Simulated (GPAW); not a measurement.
# AgAu3 (Pm-3m) in GPAW: a series of runs, part 2 of 2

GPAW 26.7.0.

## Step 4: Relaxation of cell and atoms, PBEsol, target pressure 5 GPa, at which the enthalpy is minimised

Input file run.py:

```python
from ase import Atoms
from ase.filters import FrechetCellFilter
from ase.io import write
from ase.optimize import BFGS
from ase.units import GPa
from gpaw import GPAW, PW, setup_paths

setup_paths.insert(0, '.')

atoms = Atoms(['Au', 'Au', 'Au', 'Ag'],
              cell=[[4.12163154, 0.0, 0.0],
                    [0.0, 4.12163154, 0.0],
                    [0.0, 0.0, 4.12163154]],
              scaled_positions=[[0.0, 0.0, 0.5],
                                [0.0, 0.5, 0.0],
                                [0.5, 0.0, 0.0],
                                [0.5, 0.5, 0.5]],
              pbc=True)

calc = GPAW(mode=PW(600),
            xc='PBEsol',
            kpts={'size': (6, 6, 6), 'gamma': True},
            occupations={'name': 'fermi-dirac', 'width': 0.05},
            nbands=46,
            convergence={'density': 1e-05, 'forces': 0.0001},
            maxiter=150,
            txt='gpaw.txt')
atoms.calc = calc
opt = BFGS(FrechetCellFilter(atoms, scalar_pressure=5 * GPa), trajectory='relax.traj', logfile='-')
done = opt.run(fmax=0.02, steps=60)
calc.write('gs.gpw')
write('result.traj', atoms)
print('Converged:', done)
print('Cell:', atoms.cell.cellpar().round(4))
print('Volume:', round(atoms.get_volume(), 4))
print(atoms.get_scaled_positions().round(5))
```

Potentials or basis: PAW data sets generated in the run's folder for this functional, pw.

On the command line:

```
gpaw-setup -f PBEsol Ag Au
OMP_NUM_THREADS=1 python run.py
```

gpaw.txt:

```text
__  _  _
 | _ |_)|_||  |
 |__||  | ||/\| - 26.7.0

Input parameters:
  mode=PW(ecut=600.0),
  convergence={'density': 1e-05, 'forces': 0.0001},
  kpts=MonkhorstPack(size=(6, 6, 6), gamma=True),
  maxiter=150,
  nbands=46,
  occupations=Occupations(name='fermi-dirac', width=0.05),
  xc=XC(name='PBEsol')

Diagonalizing LCAO Hamiltonian
Converting LCAO to pw mode
    .---------.
   /|         |
  / |         |
 *  |         |
 |  |  Ag     |
 |  .---------.
 AuAu        /
 |/         /
 *----Au---*

Atoms  # Å, Bohr magnetons
|   | symbol |        x |        y |        z |    initial magnetic moments |
|---|--------|----------|----------|----------|-----------------------------|
| 0 |     Au | 0.000000 | 0.000000 | 2.060816 | ( 0.0000,  0.0000,  0.0000) |
| 1 |     Au | 0.000000 | 2.060816 | 0.000000 | ( 0.0000,  0.0000,  0.0000) |
| 2 |     Au | 2.060816 | 0.000000 | 0.000000 | ( 0.0000,  0.0000,  0.0000) |
| 3 |     Ag | 2.060816 | 2.060816 | 2.060816 | ( 0.0000,  0.0000,  0.0000) |

Unit cell  # Å
| periodic |        x |        y |        z |  lengths |    angles |
|----------|----------|----------|----------|----------|-----------|
|      yes | 4.121632 | 0.000000 | 0.000000 | 4.121632 | 90.000000 |
|      yes | 0.000000 | 4.121632 | 0.000000 | 4.121632 | 90.000000 |
|      yes | 0.000000 | 0.000000 | 4.121632 | 4.121632 | 90.000000 |

Number of symmetries: 48
Symmetry operations  # r_c * U_cc + t_c -> r_c
|    | kind |            matrix            |
|----|------|------------------------------|
|  0 |  E   |  1, 0, 0,  0, 1, 0,  0, 0, 1 |
|  1 |  σ   |  1, 0, 0,  0, 1, 0,  0, 0,-1 |
|  2 |  σ   |  1, 0, 0,  0, 0, 1,  0, 1, 0 |
|  3 |  C4  |  1, 0, 0,  0, 0, 1,  0,-1, 0 |
|  4 |  C4  |  1, 0, 0,  0, 0,-1,  0, 1, 0 |
|  5 |  σ   |  1, 0, 0,  0, 0,-1,  0,-1, 0 |
|  6 |  σ   |  1, 0, 0,  0,-1, 0,  0, 0, 1 |
|  7 |  C2  |  1, 0, 0,  0,-1, 0,  0, 0,-1 |
|  8 |  σ   |  0, 1, 0,  1, 0, 0,  0, 0, 1 |
|  9 |  C2  |  0, 1, 0,  1, 0, 0,  0, 0,-1 |
| 10 |  C3  |  0, 1, 0,  0, 0, 1,  1, 0, 0 |
| 11 |  S6  |  0, 1, 0,  0, 0, 1, -1, 0, 0 |
| 12 |  S6  |  0, 1, 0,  0, 0,-1,  1, 0, 0 |
| 13 |  C3  |  0, 1, 0,  0, 0,-1, -1, 0, 0 |
[... 229 lines left out ...]
Stress tensor  # eV/Ang^3
|        x |        y |        z |
|----------|----------|----------|
| 0.022158 | 0.000000 | 0.000000 |
| 0.000000 | 0.022158 | 0.000000 |
| 0.000000 | 0.000000 | 0.022158 |

Forces  # eV/Ang
|       x |       y |       z |
|---------|---------|---------|
| 0.00000 | 0.00000 | 0.00000 |  # Au   0
| 0.00000 | 0.00000 | 0.00000 |  # Au   1
| 0.00000 | 0.00000 | 0.00000 |  # Au   2
| 0.00000 | 0.00000 | 0.00000 |  # Ag   3

Interpolating wave functions to new cell

              Ag
       Au
         Au
            Au

Atoms  # Å, Bohr magnetons
|   | symbol |         x |         y |        z |    initial magnetic moments |
|---|--------|-----------|-----------|----------|-----------------------------|
| 0 |     Au |  0.000000 |  0.000000 | 2.053952 | ( 0.0000,  0.0000,  0.0000) |
| 1 |     Au | -0.000000 |  2.053952 | 0.000000 | ( 0.0000,  0.0000,  0.0000) |
| 2 |     Au |  2.053952 | -0.000000 | 0.000000 | ( 0.0000,  0.0000,  0.0000) |
| 3 |     Ag |  2.053952 |  2.053952 | 2.053952 | ( 0.0000,  0.0000,  0.0000) |

Unit cell  # Å
| periodic |         x |         y |        z |  lengths |    angles |
|----------|-----------|-----------|----------|----------|-----------|
|      yes |  4.107904 | -0.000000 | 0.000000 | 4.107904 | 90.000000 |
|      yes | -0.000000 |  4.107904 | 0.000000 | 4.107904 | 90.000000 |
|      yes |  0.000000 |  0.000000 | 4.107904 | 4.107904 | 90.000000 |

Number of symmetries: 48
Symmetry operations  # r_c * U_cc + t_c -> r_c
|    | kind |            matrix            |
|----|------|------------------------------|
|  0 |  E   |  1, 0, 0,  0, 1, 0,  0, 0, 1 |
|  1 |  σ   |  1, 0, 0,  0, 1, 0,  0, 0,-1 |
|  2 |  σ   |  1, 0, 0,  0, 0, 1,  0, 1, 0 |
|  3 |  C4  |  1, 0, 0,  0, 0, 1,  0,-1, 0 |
|  4 |  C4  |  1, 0, 0,  0, 0,-1,  0, 1, 0 |
|  5 |  σ   |  1, 0, 0,  0, 0,-1,  0,-1, 0 |
|  6 |  σ   |  1, 0, 0,  0,-1, 0,  0, 0, 1 |
|  7 |  C2  |  1, 0, 0,  0,-1, 0,  0, 0,-1 |
|  8 |  σ   |  0, 1, 0,  1, 0, 0,  0, 0, 1 |
|  9 |  C2  |  0, 1, 0,  1, 0, 0,  0, 0,-1 |
| 10 |  C3  |  0, 1, 0,  0, 0, 1,  1, 0, 0 |
| 11 |  S6  |  0, 1, 0,  0, 0, 1, -1, 0, 0 |
| 12 |  S6  |  0, 1, 0,  0, 0,-1,  1, 0, 0 |
| 13 |  C3  |  0, 1, 0,  0, 0,-1, -1, 0, 0 |
[... 245 lines left out ...]
              Ag
       Au
         Au
            Au

Atoms  # Å, Bohr magnetons
|   | symbol |         x |        y |        z |    initial magnetic moments |
|---|--------|-----------|----------|----------|-----------------------------|
| 0 |     Au | -0.000000 | 0.000000 | 2.022058 | ( 0.0000,  0.0000,  0.0000) |
| 1 |     Au |  0.000000 | 2.022058 | 0.000000 | ( 0.0000,  0.0000,  0.0000) |
| 2 |     Au |  2.022058 | 0.000000 | 0.000000 | ( 0.0000,  0.0000,  0.0000) |
| 3 |     Ag |  2.022058 | 2.022058 | 2.022058 | ( 0.0000,  0.0000,  0.0000) |

Unit cell  # Å
| periodic |         x |         y |        z |  lengths |    angles |
|----------|-----------|-----------|----------|----------|-----------|
|      yes |  4.044116 |  0.000000 | 0.000000 | 4.044116 | 90.000000 |
|      yes |  0.000000 |  4.044116 | 0.000000 | 4.044116 | 90.000000 |
|      yes | -0.000000 | -0.000000 | 4.044116 | 4.044116 | 90.000000 |

Number of symmetries: 48
Symmetry operations  # r_c * U_cc + t_c -> r_c
|    | kind |            matrix            |
|----|------|------------------------------|
|  0 |  E   |  1, 0, 0,  0, 1, 0,  0, 0, 1 |
|  1 |  σ   |  1, 0, 0,  0, 1, 0,  0, 0,-1 |
|  2 |  σ   |  1, 0, 0,  0, 0, 1,  0, 1, 0 |
|  3 |  C4  |  1, 0, 0,  0, 0, 1,  0,-1, 0 |
|  4 |  C4  |  1, 0, 0,  0, 0,-1,  0, 1, 0 |
|  5 |  σ   |  1, 0, 0,  0, 0,-1,  0,-1, 0 |
|  6 |  σ   |  1, 0, 0,  0,-1, 0,  0, 0, 1 |
|  7 |  C2  |  1, 0, 0,  0,-1, 0,  0, 0,-1 |
|  8 |  σ   |  0, 1, 0,  1, 0, 0,  0, 0, 1 |
|  9 |  C2  |  0, 1, 0,  1, 0, 0,  0, 0,-1 |
| 10 |  C3  |  0, 1, 0,  0, 0, 1,  1, 0, 0 |
| 11 |  S6  |  0, 1, 0,  0, 0, 1, -1, 0, 0 |
| 12 |  S6  |  0, 1, 0,  0, 0,-1,  1, 0, 0 |
| 13 |  C3  |  0, 1, 0,  0, 0,-1, -1, 0, 0 |
[... 221 lines left out ...]
|         30 |        20.325 |     0.000 |
|         31 |        20.325 |     0.000 |
|        ... |               |           |
|         45 |        29.710 |     0.000 |

No gap
No difference between direct/indirect transitions

Stress tensor  # eV/Ang^3
|         x |         y |         z |
|-----------|-----------|-----------|
| -0.036497 |  0.000000 |  0.000000 |
|  0.000000 | -0.036497 |  0.000000 |
|  0.000000 |  0.000000 | -0.036497 |

Forces  # eV/Ang
|        x |        y |        z |
|----------|----------|----------|
|  0.00000 | -0.00000 |  0.00000 |  # Au   0
| -0.00000 | -0.00000 | -0.00000 |  # Au   1
| -0.00000 | -0.00000 |  0.00000 |  # Au   2
|  0.00000 | -0.00000 |  0.00000 |  # Ag   3

Interpolating wave functions to new cell

              Ag
       Au
         Au
            Au

Atoms  # Å, Bohr magnetons
|   | symbol |         x |        y |        z |    initial magnetic moments |
|---|--------|-----------|----------|----------|-----------------------------|
| 0 |     Au | -0.000000 | 0.000000 | 2.025289 | ( 0.0000,  0.0000,  0.0000) |
| 1 |     Au |  0.000000 | 2.025289 | 0.000000 | ( 0.0000,  0.0000,  0.0000) |
| 2 |     Au |  2.025289 | 0.000000 | 0.000000 | ( 0.0000,  0.0000,  0.0000) |
| 3 |     Ag |  2.025289 | 2.025289 | 2.025289 | ( 0.0000,  0.0000,  0.0000) |

Unit cell  # Å
| periodic |         x |        y |         z |  lengths |    angles |
|----------|-----------|----------|-----------|----------|-----------|
|      yes |  4.050577 | 0.000000 |  0.000000 | 4.050577 | 90.000000 |
|      yes |  0.000000 | 4.050577 | -0.000000 | 4.050577 | 90.000000 |
|      yes | -0.000000 | 0.000000 |  4.050577 | 4.050577 | 90.000000 |

Number of symmetries: 48
Symmetry operations  # r_c * U_cc + t_c -> r_c
|    | kind |            matrix            |
|----|------|------------------------------|
|  0 |  E   |  1, 0, 0,  0, 1, 0,  0, 0, 1 |
|  1 |  σ   |  1, 0, 0,  0, 1, 0,  0, 0,-1 |
|  2 |  σ   |  1, 0, 0,  0, 0, 1,  0, 1, 0 |
|  3 |  C4  |  1, 0, 0,  0, 0, 1,  0,-1, 0 |
|  4 |  C4  |  1, 0, 0,  0, 0,-1,  0, 1, 0 |
|  5 |  σ   |  1, 0, 0,  0, 0,-1,  0,-1, 0 |
|  6 |  σ   |  1, 0, 0,  0,-1, 0,  0, 0, 1 |
|  7 |  C2  |  1, 0, 0,  0,-1, 0,  0, 0,-1 |
|  8 |  σ   |  0, 1, 0,  1, 0, 0,  0, 0, 1 |
|  9 |  C2  |  0, 1, 0,  1, 0, 0,  0, 0,-1 |
| 10 |  C3  |  0, 1, 0,  0, 0, 1,  1, 0, 0 |
| 11 |  S6  |  0, 1, 0,  0, 0, 1, -1, 0, 0 |
| 12 |  S6  |  0, 1, 0,  0, 0,-1,  1, 0, 0 |
| 13 |  C3  |  0, 1, 0,  0, 0,-1, -1, 0, 0 |
[... 219 lines left out ...]
|         30 |        20.223 |     0.000 |
|         31 |        20.223 |     0.000 |
|        ... |               |           |
|         45 |        29.593 |     0.000 |

No gap
No difference between direct/indirect transitions

Stress tensor  # eV/Ang^3
|         x |         y |         z |
|-----------|-----------|-----------|
| -0.030793 |  0.000000 |  0.000000 |
|  0.000000 | -0.030793 |  0.000000 |
|  0.000000 |  0.000000 | -0.030793 |

Forces  # eV/Ang
|        x |        y |        z |
|----------|----------|----------|
|  0.00000 |  0.00000 | -0.00000 |  # Au   0
| -0.00000 | -0.00000 |  0.00000 |  # Au   1
| -0.00000 | -0.00000 |  0.00000 |  # Au   2
| -0.00000 |  0.00000 | -0.00000 |  # Ag   3

# Writing to gs.gpw (mode='')
```

Wall time 2.8 min (1 thread of Arm Neoverse V1, shared host); peak memory 0.25 GiB.

Results:

```
Free energy                                            : -15.0897 eV
Relaxed volume                                         : 16.61 Å³/atom
Relaxed cell                                           : a = 4.051 Å, b = 4.051 Å, c = 4.051 Å, α = 90.00°, β = 90.00°, γ = 90.00°
Space group after relaxing (to 0.05 Å)                 : Pm-3m (No. 221)
Energy change on relaxing (the enthalpy is what falls) : +2.6 meV/atom
Ionic steps                                            : 4
Pressure after relaxing                                : 4.9 GPa
Band gap on the k mesh                                 : none (metal or under the smearing width)
```

The path:
```
step  energy change (eV)  largest force (eV/Å)  pressure (GPa)  volume (Å³)
   1              0.0000                0.0000           -3.55        70.02
   2             -0.0123                0.0000           -2.12        69.32
   3              0.0211                0.0000            5.85        66.14
   4              0.0104                0.0000            4.93        66.46
```

Final structure:
```
CELL_PARAMETERS angstrom
4.05058 0.00000 0.00000
0.00000 4.05058 0.00000
0.00000 0.00000 4.05058
ATOMIC_POSITIONS crystal
Au 0.00000 0.00000 0.50000
Au 0.00000 0.50000 0.00000
Au 0.50000 0.00000 0.00000
Ag 0.50000 0.50000 0.50000
```

Caveat: with this Au data set, volumes or pressures lay over 1.5 % or 2 GPa off other programs in two to four cells of ten; the real-space grid changes only in steps as the cell moves.

## Step 5: Relaxation of cell and atoms, PBEsol, target pressure 10 GPa, at which the enthalpy is minimised

run.py, as its differences from that of step 4:

```diff
@@ -28,3 +28,3 @@
 atoms.calc = calc
-opt = BFGS(FrechetCellFilter(atoms, scalar_pressure=5 * GPa), trajectory='relax.traj', logfile='-')
+opt = BFGS(FrechetCellFilter(atoms, scalar_pressure=10 * GPa), trajectory='relax.traj', logfile='-')
 done = opt.run(fmax=0.02, steps=60)
```

On the command line:

```
gpaw-setup -f PBEsol Ag Au
OMP_NUM_THREADS=1 python run.py
```

It took 3.3 min on 1 thread of Arm Neoverse V1, shared host; peak memory 0.26 GiB.

Results (log left out):

* Free energy: -15.0132 eV
* Relaxed volume: 16.20 Å³/atom
* Relaxed cell: a = 4.017 Å, b = 4.017 Å, c = 4.017 Å, α = 90.00°, β = 90.00°, γ = 90.00°
* Space group after relaxing (to 0.05 Å): Pm-3m (No. 221)
* Energy change on relaxing (the enthalpy is what falls): +21.6 meV/atom
* Ionic steps: 5
* Pressure after relaxing: 10.0 GPa
* Band gap on the k mesh: none (metal or under the smearing width)

Step by step:
```csv
step,energy change (eV),largest force (eV/Å),pressure (GPa),volume (Å³)
1,0.0000,0.0000,-3.55,70.02
2,-0.0164,0.0000,-1.24,68.92
3,0.1274,0.0000,12.03,64.22
4,0.0826,0.0000,9.78,64.88
5,0.0866,0.0000,10.00,64.81
```

Final structure:
```
Au Ag
1.0
     4.01687    0.00000    0.00000
     0.00000    4.01687    0.00000
     0.00000    0.00000    4.01687
Au Ag
3 1
Cartesian
  0.0000 0.0000 2.0084
  0.0000 2.0084 0.0000
  2.0084 0.0000 0.0000
  2.0084 2.0084 2.0084
```

Levels at points of the mesh, in eV from the Fermi level:
```tsv
k point	band 22	band 23	band 24	band 25	band 26	band 27	band 28	band 29
(0.00, 0.00, 0.00)	-1.64	-1.64	-1.64	0.99	0.99	0.99	5.95	5.95
(0.50, 0.00, 0.00)	-3.05	-2.70	-2.15	-1.64	5.19	6.15	6.15	6.19
(0.50, 0.50, 0.00)	-3.32	-3.28	-0.90	-0.19	-0.19	-0.03	8.88	9.08
(0.50, 0.50, 0.50)	-1.99	-1.99	-1.25	-1.07	-1.07	-1.07	3.05	3.05
```

Caveat: with this Au data set, volumes or pressures lay over 1.5 % or 2 GPa off other programs in two to four cells of ten; the real-space grid changes only in steps as the cell moves. Spin-orbit coupling is left out, which matters for the levels of Au.

## Step 6: The runs side by side

```csv
cell,target pressure,gap on the mesh (eV),pressure (GPa)
relaxed,-,none,0.2
relaxed to 2 GPa,2 GPa,none,2.0
relaxed to 5 GPa,5 GPa,none,4.9
relaxed to 10 GPa,10 GPa,none,10.0
```

Alike in all rows: task relaxation of cell and atoms; level PBEsol; potentials or basis PAW data sets generated in the run's folder for this functional, pw; no spin polarisation; k mesh 6 × 6 × 6; cutoff (eV) 600; smearing fermi-dirac 0.05 eV.

Caveats: with this Au data set, volumes or pressures lay over 1.5 % or 2 GPa off other programs in two to four cells of ten; the real-space grid changes only in steps as the cell moves.

Total energies depend on the potentials used, so only differences within one code and one set of settings carry meaning.
